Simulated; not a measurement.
# HfZrCN (R3m): notebook

Runs on HfZrCN. Level: PBEsol+U. Tasks: projected density of states.

All numbers are computed with an electronic-structure code; they aren't measurements. Logs are shortened: lines on timing, memory, paths and dates and some standing lists are left out, and cuts for length are marked.

## 1. Starting point

Symmetry: R3m, No. 160, trigonal system. The conventional cell has a = 3.275 Å, b = 3.275 Å, c = 16.085 Å, α = 90.00°, β = 90.00°, γ = 120.00°. Hf (site symmetry 3m) is surrounded by 3 C at 2.29 Å and 3 N at 2.30 Å. Zr (site symmetry 3m) is surrounded by 3 C at 2.32 Å and 3 N at 2.35 Å. N (site symmetry 3m) has 3 Hf at 2.30 Å and 3 Zr at 2.35 Å as nearest neighbours. Around C (site symmetry 3m) lie 3 Hf at 2.29 Å and 3 Zr at 2.32 Å.

The cell comes from a database or a generator and needn't be the stable form of this composition.

## 2. Projected density of states, PBEsol+U

Input file input.yaml:

```yaml
crystal:
  lattice:
    - [1.6376071622, 0.9454729359, 5.3616252415]
    - [-1.6376071622, 0.9454729359, 5.3616252415]
    - [0.0, -1.8909458719, 5.3616252415]
  atoms:
    - { symbol: Hf, position: [0.000957, 0.000957, 0.000957] }
    - { symbol: Zr, position: [0.498701, 0.498701, 0.498701] }
    - { symbol: "N", position: [0.2524, 0.2524, 0.2524] }
    - { symbol: C, position: [0.747941, 0.747941, 0.747941] }
hamiltonian:
  xc: pbesol
  pseudopotentials: { kind: paw }
  hubbard:
    sites:
      - { species: Hf, l: d, u_eff: 3.0 }
      - { species: Zr, l: d, u_eff: 3.0 }
kpoints:
  mp_grid: { grid: [9, 9, 9] }
scf:
  occupations: { method: fermi_dirac, width: 0.05 }
  n_extra_bands: 10
output:
  forces: true
  stress: true
  eigenvalues: true
  dos: { projected: true, de: 0.05, nscf_kmesh: { grid: [14, 14, 14] } }
```

Potentials or basis: built-in PAW.

Launch:

```
$ dft run input.yaml --threads 2 --pin off --max-ram 5632MiB --backend cpu --events-out ev --progress --plain --runs-dir out
```

What it wrote:

```text
Warning: RAYON_NUM_THREADS=2 ignored (pool sized by the plan → 2); use --threads N
basis.fft_grid_basis auto: the FFT boxes are laid along the combinations [[1, 0, -1], [0, 1, -1], [0, 0, 1]] of the cell's own vectors, 3.275, 3.275 and 5.685 Å long. The dense box has 24×24×40 points. Along the cell's own vectors, as sized, it would have 40×40×40, 2.78 times as many. Of the 6 symmetry operations that the crystal satisfies within crystal.symmetry.tolerance (time reversal apart; of a slab, those that keep its plane) the dense box along the cell's own vectors carries 6, and the one as laid loses 4 of those. basis.fft_grid_basis: typed keeps the cell's own vectors: state it where this run's energies or levels are differenced outside the engine with another run's, or held beside a run that keeps those vectors.
Hf: projections on atomic orbitals take those of the free atom [Kr 4d10] 4f14 5s2 5p6 5d2 6s2, of charge +0.00 (hamiltonian.pseudopotentials.projection_atoms); the dataset's partial waves leave at most 4.9e-5 of an orbital's norm unspanned inside its sphere
Zr: projections on atomic orbitals take those of the free atom [Ar 3d10] 4s2 4p6 4d2 5s2, of charge +0.00 (hamiltonian.pseudopotentials.projection_atoms); the dataset's partial waves leave at most 4.4e-6 of an orbital's norm unspanned inside its sphere
N: projections on atomic orbitals take those of the free atom [He] 2s2 2p3, of charge +0.00 (hamiltonian.pseudopotentials.projection_atoms); the dataset's partial waves leave at most 9.3e-9 of an orbital's norm unspanned inside its sphere
C: projections on atomic orbitals take those of the free atom [He] 2s2 2p2, of charge +0.00 (hamiltonian.pseudopotentials.projection_atoms); the dataset's partial waves leave at most 3.7e-9 of an orbital's norm unspanned inside its sphere
scf.n_extra_bands = 10 over 24 filled bands (N_el = 47.0): the run solves 34 bands
Engine: dft, aarch64-unknown-linux-gnu
Pseudopotentials: kind: paw
Pseudopotential: Hf, paw, valence charge 26, recommended cutoff 420 eV (normal), Hf.paw
Pseudopotential: Zr, paw, valence charge 12, recommended cutoff 420 eV (normal), Zr.paw
Pseudopotential: N, paw, valence charge 5, recommended cutoff 420 eV (normal), N.paw
Pseudopotential: C, paw, valence charge 4, recommended cutoff 420 eV (normal), C.paw
Functional definition: PBEsol
  exchange = pbesol_x
  correlation = pbesol_c
Crystal: 4 atoms, lattice volume = 49.809 Å³
Basis set: ecut = 420 eV, 1007 PW (Γ), FFT grids on a1−a3, a2−a3, a3, exchange–correlation on 48×48×80 points (8 copies of the dense FFT grid, shifted against one another)
Bands: 34, of which v1, the nominal top of the filled ones, is band 24 counted from 1 (23 counted from 0)
Symmetry: 6 space group operations
Space group: R3m (ITA 160), of the structure as read, at distance tolerance 3.7e-5 Å
k-points: 85 of 729 (time reversal used)
Non-local potential: Hf, projectors of the file, l = 0: 3, l = 1: 2, l = 2: 2, l = 3: 3
Non-local potential: Zr, projectors of the file, l = 0: 3, l = 1: 2, l = 2: 2, l = 3: 2
Non-local potential: N, projectors of the file, l = 0: 2, l = 1: 2, l = 2: 1
Non-local potential: C, projectors of the file, l = 0: 2, l = 1: 2, l = 2: 1
PAW form: soft (Blöchl's): semilocal exchange-correlation on the pseudo side does not see the compensation charge
PAW frozen core: Hf, regenerated for the run's functional, and the local potential with it (the file was generated under x = pbe(κ = 0.804, μ = 0.2195149727645171), c = pbe(β = 0.06672455060314922))
PAW frozen core: Zr, regenerated for the run's functional, and the local potential with it (the file was generated under x = pbe(κ = 0.804, μ = 0.2195149727645171), c = pbe(β = 0.06672455060314922))
PAW frozen core: N, regenerated for the run's functional, and the local potential with it (the file was generated under x = pbe(κ = 0.804, μ = 0.2195149727645171), c = pbe(β = 0.06672455060314922))
PAW frozen core: C, regenerated for the run's functional, and the local potential with it (the file was generated under x = pbe(κ = 0.804, μ = 0.2195149727645171), c = pbe(β = 0.06672455060314922))
PAW one-centre angular grid: Hf, 590 points (default); XC on 64 Gauss nodes
PAW one-centre angular grid: Zr, 590 points (default); XC on 64 Gauss nodes
PAW one-centre angular grid: N, 110 points (default); XC on 64 Gauss nodes
PAW one-centre angular grid: C, 110 points (default); XC on 64 Gauss nodes
Initial density: superposition of atomic densities (chi_scale 0.1, normalization cell, long waves of neutral atoms under a Hubbard term (reshape's long-wave potential 0.06 eV rms, cloud 2.51 Å wide))
Initial wavefunctions: pseudopotential atomic-orbital guess
Functional: x = pbesol(κ = 0.804, μ = 0.12345679012345678), c = pbesol(β = 0.046)
SCF iter   1: F=—  HF=-20353.833164 eV  |F-HF|=—  |Δ(HF+E_count)|=         —  Δρ=9.95e-2  dr2=1.02e1  ethr=3.10e-3  ⟨swp⟩=4.5  Hψ=9580  notcnv=0  defer=13
preconditioner: auto → Kerker (q_TF=auto, 2.702 Å⁻¹)  [metal: Δε(μ)=0.044 eV  Ē_g=19.687 eV  σ=0.050 eV  W_gap=0.21  n_scr=16 (ndim 8)  ℏωp=34.5 eV  f_vac=0.000  D(μ)=1.15/eV (n_scr^D=2)]
SCF iter   2: F=—  HF=-20352.140989 eV  |F-HF|=—  |Δ(HF+E_count)|=    1.69e0  Δρ=4.16e-2  dr2=2.30e0  ethr=3.10e-3  ⟨swp⟩=2.0  Hψ=4911  notcnv=0  defer=189
SCF iter   3: F=—  HF=-20351.793657 eV  |F-HF|=—  |Δ(HF+E_count)|=   3.47e-1  Δρ=1.71e-2  dr2=3.19e-1  ethr=3.10e-3  ⟨swp⟩=2.0  Hψ=3918  notcnv=0  defer=189
SCF iter   4: F=—  HF=-20351.766395 eV  |F-HF|=—  |Δ(HF+E_count)|=   2.73e-2  Δρ=7.90e-3  dr2=6.85e-2  ethr=6.79e-4  ⟨swp⟩=2.0  Hψ=5449  notcnv=0  defer=204
SCF iter   5: F=—  HF=-20351.708285 eV  |F-HF|=—  |Δ(HF+E_count)|=   5.81e-2  Δρ=3.93e-3  dr2=2.21e-2  ethr=1.46e-4  ⟨swp⟩=2.0  Hψ=5422  notcnv=0  defer=204
SCF iter   6: F=—  HF=-20351.703915 eV  |F-HF|=—  |Δ(HF+E_count)|=   4.37e-3  Δρ=1.61e-3  dr2=1.54e-3  ethr=4.71e-5  ⟨swp⟩=2.0  Hψ=4639  notcnv=0  defer=204
SCF iter   7: F=—  HF=-20351.703455 eV  |F-HF|=—  |Δ(HF+E_count)|=   4.60e-4  Δρ=5.42e-4  dr2=1.42e-4  ethr=3.29e-6  ⟨swp⟩=2.0  Hψ=4067  notcnv=0  defer=204
SCF iter   8: F=—  HF=-20351.703434 eV  |F-HF|=—  |Δ(HF+E_count)|=   2.04e-5  Δρ=2.09e-4  dr2=3.19e-5  ethr=3.02e-7  ⟨swp⟩=2.0  Hψ=3998  notcnv=0  defer=204
SCF iter   9: F=—  HF=-20351.703428 eV  |F-HF|=—  |Δ(HF+E_count)|=   6.02e-6  Δρ=3.74e-5  dr2=6.27e-7  ethr=6.79e-8  ⟨swp⟩=2.0  Hψ=4029  notcnv=0  defer=204
SCF iter  10: F=—  HF=-20351.703428 eV  |F-HF|=—  |Δ(HF+E_count)|=   9.40e-8  Δρ=1.20e-5  dr2=1.23e-7  ethr=2.13e-10  ⟨swp⟩=10.0  Hψ=13046  notcnv=0
SCF iter  11: F=-20351.703428 eV  HF=-20351.703428 eV  |F-HF|=1.86e-9  |Δ(HF+E_count)|=   2.35e-8  Δρ=3.62e-6  dr2=7.55e-9  ethr=2.13e-10  ⟨swp⟩=4.4  Hψ=9348  notcnv=0
SCF 1 converged in 11 iterations: F = -20351.703428 eV  dr2 = 7.55e-9
NSCF: frozen V_eff on 288 k-points
SCF converged after 11 iterations
Free energy (F): -20351.703428 eV
Harris-Foulkes:  -20351.703428 eV  (|F-HF|=1.86e-9)
Internal energy: -20351.693014 eV  (E = F + TS)
E sigma→0 (E₀):  -20351.698221 eV
Entropy (-TS):   -0.010415 eV (-2.604 meV/atom)
Fermi energy:    19.287849 eV
--- Per-component energies (eV) ---
  E_band       = 46.465704
  E_kinetic    = 976.540156
  E_local      = -6429.335628  (includes V_loc(G=0)·N_el)
  E_nonlocal   = -1086.996619
  E_hartree    = 2931.829169
  E_xc         = -568.298978
  E_vxc        = -595.555640  (∫ρ·V_xc dr)
  E_hubbard    = 5.930305  (on-site DFT+U / exact-exchange correction)
  E_vhub       = 3.664306  (the Hubbard potential's part of the band-sum identity)
  E_paw        = -9923.540740  (= ΣΔE_a)
  E_vpaw       = 1314.489991  (= ΣTr[D̂ρ^β])
  E_aug_tail   = 0.000120  (compensation charges beyond the density's cutoff)
  E_ewald      = -6259.286811
  E_core_change = 1.466011  (= ΣΔE_core)
  E_smearing   = -0.010415  (= −TS)
  E_closure    = 0.000000  (closes the sum)
  Σ components = -20351.703428   (vs F -20351.703428, Δ=0.00e0)
--- Forces (eV/Å), atoms counted from 1 ---
  atom   1  Hf     0.00000000    -0.00000000     0.07737957
  atom   2  Zr     0.00000000     0.00000000    -0.01022731
  atom   3  N      0.00000000     0.00000000    -0.24111033
  atom   4  C      0.00000000    -0.00000000     0.17394001
  max |Σ_I F_I| component: 1.81e-5 eV/Å
--- Stress (GPa, compression-positive) ---
       -3.431492       0.000000       0.000000
        0.000000      -3.431492       0.000000
        0.000000       0.000000      -3.982501
  P = ⅓ Tr σ = -3.6152 GPa (-36.152 kbar)
--- Band table (eV; the first three rows and the last of 85) ---
  k-point 0: bands = ["-43.4183", "-30.4193", "-12.2869", "-11.9136", "-11.9136", "-8.6048", "-8.1945", "-8.1945", "3.5832", "6.5582", "6.6279", "6.6408", "6.6408", "6.6683", "6.6683", "6.6988", "8.5804", "12.0564", "14.4851", "14.4851", "17.9375", "18.1810", "18.1810", "19.6124", "19.6433", "19.6433", "21.4212", "21.4212", "22.5058", "23.3147", "23.3147", "23.6478", "24.8699", "28.4768"]
  k-point 1: bands = ["-43.4169", "-30.4114", "-12.2672", "-11.9781", "-11.9276", "-8.5906", "-8.2838", "-8.2132", "3.7331", "6.5722", "6.6310", "6.6442", "6.6444", "6.6643", "6.6673", "6.6922", "8.5252", "12.3595", "14.5757", "14.5792", "16.8885", "17.4533", "17.6973", "19.4769", "20.2450", "20.2817", "21.7901", "22.1291", "22.4578", "23.1978", "23.2917", "24.1695", "25.7907", "27.8875"]
  k-point 2: bands = ["-43.4106", "-30.3899", "-12.2214", "-12.1384", "-11.9632", "-8.5585", "-8.5019", "-8.2606", "4.0662", "6.6000", "6.6390", "6.6532", "6.6535", "6.6640", "6.6640", "6.6776", "8.5222", "13.0225", "14.4008", "14.7774", "15.6030", "16.5622", "17.0748", "19.2212", "21.2940", "21.3962", "21.6006", "22.6842", "22.9339", "23.1747", "23.6178", "25.8430", "26.5485", "27.9729"]
  k-point 84: bands = ["-43.4167", "-30.4139", "-12.2378", "-11.9796", "-11.9272", "-8.6518", "-8.2810", "-8.2130", "3.9900", "6.5942", "6.6305", "6.6430", "6.6489", "6.6639", "6.6668", "6.6923", "7.9477", "14.0589", "14.2715", "14.9889", "15.6116", "16.4782", "16.7205", "19.5414", "20.7536", "20.8231", "21.7873", "22.0204", "22.3635", "23.3012", "23.6052", "25.1524", "26.4310", "26.6693"]
Occupation matrices written to <dir>
```

Run time: 33 s. Hardware: 2 threads of Arm Neoverse V2, shared host; peak memory 0.71 GiB.

What came out:

```yaml
Free_energy: -20351.7034 eV
Pressure: -3.6 GPa
Largest_force: 0.241 eV/Å
Band_gap_on_the_k_mesh: none (metal or under the smearing width)
Density_of_states_at_the_Fermi_level: 1.01 states/eV per cell
```

Forces on the atoms (eV/Å):
```
Hf   0.000  0.000  0.077
Zr   0.000  0.000 -0.010
N    0.000  0.000 -0.241
C    0.000  0.000  0.174
```

States per cell in windows of 1 eV (zero at the Fermi level; states under -8 eV left out):
| from (eV) | total | Zr 4d | Hf 5d | N 2p | C 2p | C 2s | Zr 5s |
| --- | --- | --- | --- | --- | --- | --- | --- |
| -8.0 | 0.09 | 0.01 | 0.02 | 0.03 | 0.01 | 0.00 | 0.00 |
| -7.0 | 1.52 | 0.22 | 0.22 | 0.65 | 0.18 | 0.03 | 0.06 |
| -6.0 | 2.08 | 0.25 | 0.28 | 1.08 | 0.21 | 0.04 | 0.08 |
| -5.0 | 2.95 | 0.44 | 0.45 | 1.58 | 0.34 | 0.03 | 0.01 |
| -4.0 | 3.43 | 0.70 | 0.63 | 0.34 | 1.57 | 0.01 | 0.02 |
| -3.0 | 1.82 | 0.34 | 0.31 | 0.27 | 0.84 | 0.00 | 0.00 |
| -2.0 | 0.41 | 0.10 | 0.08 | 0.08 | 0.13 | 0.00 | 0.00 |
| -1.0 | 0.77 | 0.31 | 0.22 | 0.10 | 0.11 | 0.00 | 0.00 |
| 0.0 | 1.16 | 0.55 | 0.33 | 0.12 | 0.11 | 0.00 | 0.01 |
| 1.0 | 1.62 | 0.74 | 0.49 | 0.13 | 0.14 | 0.01 | 0.02 |
| 2.0 | 2.07 | 0.93 | 0.72 | 0.13 | 0.11 | 0.01 | 0.02 |
| 3.0 | 3.71 | 1.73 | 1.28 | 0.24 | 0.18 | 0.02 | 0.04 |
| 4.0 | 3.87 | 1.40 | 1.60 | 0.24 | 0.25 | 0.03 | 0.05 |
| 5.0 | 2.56 | 0.77 | 0.89 | 0.10 | 0.25 | 0.09 | 0.10 |
| 6.0 | 1.79 | 0.36 | 0.41 | 0.09 | 0.22 | 0.22 | 0.13 |
| 7.0 | 2.11 | 0.23 | 0.60 | 0.17 | 0.23 | 0.20 | 0.12 |

Eigenvalues of the final occupation matrices:
| site | spin | trace | eigenvalues |
| --- | --- | --- | --- |
| site 1 | 1 | 1.36 | 0.24 0.24 0.25 0.32 0.32 |
| site 2 | 1 | 1.37 | 0.25 0.26 0.26 0.30 0.30 |

Caveat: the pressure holds a Pulay correction of +0.3 GPa for the finite cutoff; U without spin polarisation on a metal has little footing; the PAW data sets come from PBE, with cores solved anew for the run's functional, which leaves a small shift of forces and pressure; the density of states is complete only up to the lowest level of the last band computed. The run has no spin-orbit coupling, so splittings on Hf are missing.

## 3. Projected density of states, PBEsol+U

input.yaml: that of step 2 with these lines changed.

```diff
@@ -15,4 +15,4 @@
     sites:
-      - { species: Hf, l: d, u_eff: 3.0 }
-      - { species: Zr, l: d, u_eff: 3.0 }
+      - { species: Hf, l: d, u_eff: 4.0 }
+      - { species: Zr, l: d, u_eff: 4.0 }
 kpoints:
@@ -27 +27,5 @@
   dos: { projected: true, de: 0.05, nscf_kmesh: { grid: [14, 14, 14] } }
+  write_density: true
+  write_potential: true
+  elf: true
+  volumetric_format: npy
```

Potentials or basis: built-in PAW.

Launch:

```
$ dft run input.yaml --threads 2 --pin off --max-ram 5632MiB --backend cpu --events-out ev --progress --plain --runs-dir out
```

Run time: 38 s. Hardware: 2 threads of Arm Neoverse V2, shared host; peak memory 0.76 GiB.

The run converged. Its results:

* Free energy: -20349.7361 eV
* Pressure: -2.1 GPa
* Largest force: 0.249 eV/Å
* Band gap on the k mesh: none (metal or under the smearing width)
* Density of states at the Fermi level: 1.00 states/eV per cell

Forces in eV/Å, atoms in the order of the input:
```
Hf   0.000  0.000  0.106
Zr   0.000  0.000 -0.033
N    0.000  0.000 -0.249
C    0.000  0.000  0.175
```

Stress tensor (GPa, compression positive):
```
-1.91  0.00  0.00
 0.00 -1.91  0.00
 0.00  0.00 -2.58
```

Levels at points of the mesh, in eV from the Fermi level:
| k point | band 21 | band 22 | band 23 | band 24 | band 25 | band 26 | band 27 | band 28 |
| --- | --- | --- | --- | --- | --- | --- | --- | --- |
| (0.00, 0.00, 0.00) | -1.46 | -1.21 | -1.21 | 0.36 | 0.39 | 0.39 | 2.10 | 2.10 |

States per cell in windows of 0.5 eV (zero at the Fermi level; states under -8 eV left out):
```csv
from (eV),total,Zr 4d,Hf 5d,N 2p,C 2p,C 2s,Zr 5s
-8.0,0.00,0.00,0.00,0.00,0.00,0.00,0.00
-7.5,0.07,0.01,0.01,0.02,0.01,0.00,0.00
-7.0,0.38,0.06,0.06,0.14,0.05,0.01,0.02
-6.5,1.13,0.16,0.15,0.51,0.13,0.02,0.04
-6.0,0.73,0.09,0.09,0.34,0.10,0.02,0.03
-5.5,1.34,0.15,0.18,0.74,0.12,0.02,0.05
-5.0,1.96,0.27,0.30,1.21,0.09,0.03,0.01
-4.5,0.90,0.14,0.13,0.39,0.19,0.00,0.01
-4.0,1.92,0.35,0.32,0.22,0.89,0.00,0.01
-3.5,1.51,0.33,0.29,0.13,0.70,0.00,0.01
-3.0,1.34,0.27,0.24,0.16,0.62,0.00,0.00
-2.5,0.60,0.09,0.08,0.12,0.28,0.00,0.00
-2.0,0.19,0.03,0.03,0.05,0.08,0.00,0.00
-1.5,0.19,0.06,0.05,0.03,0.04,0.00,0.00
-1.0,0.28,0.11,0.08,0.04,0.05,0.00,0.00
-0.5,0.42,0.18,0.13,0.05,0.05,0.00,0.00
0.0,0.51,0.23,0.15,0.05,0.05,0.00,0.00
0.5,0.60,0.30,0.17,0.06,0.05,0.00,0.00
1.0,0.77,0.37,0.22,0.07,0.07,0.00,0.01
1.5,0.81,0.37,0.25,0.06,0.06,0.00,0.01
2.0,0.95,0.42,0.32,0.06,0.06,0.00,0.01
2.5,1.09,0.49,0.38,0.07,0.05,0.01,0.01
3.0,1.42,0.64,0.50,0.09,0.07,0.01,0.02
3.5,2.05,0.97,0.70,0.13,0.10,0.01,0.02
4.0,2.05,0.88,0.76,0.13,0.12,0.02,0.02
4.5,1.89,0.65,0.77,0.12,0.12,0.02,0.03
5.0,1.84,0.54,0.89,0.08,0.12,0.02,0.03
5.5,1.10,0.33,0.25,0.04,0.14,0.07,0.07
6.0,0.73,0.19,0.14,0.02,0.11,0.09,0.05
6.5,1.08,0.18,0.26,0.06,0.11,0.14,0.08
7.0,1.12,0.14,0.32,0.09,0.12,0.12,0.06
7.5,1.01,0.10,0.28,0.08,0.11,0.08,0.06
```

Eigenvalues of the final occupation matrices:
| site | spin | trace | eigenvalues |
| --- | --- | --- | --- |
| site 1 | 1 | 1.34 | 0.24 0.24 0.24 0.31 0.31 |
| site 2 | 1 | 1.35 | 0.24 0.25 0.25 0.30 0.30 |

Caveat: the pressure holds a Pulay correction of +0.3 GPa for the finite cutoff; U without spin polarisation on a metal has little footing; the PAW data sets come from PBE, with cores solved anew for the run's functional, which leaves a small shift of forces and pressure; the density of states is complete only up to the lowest level of the last band computed.

(Part 1 of 2 ends here.)
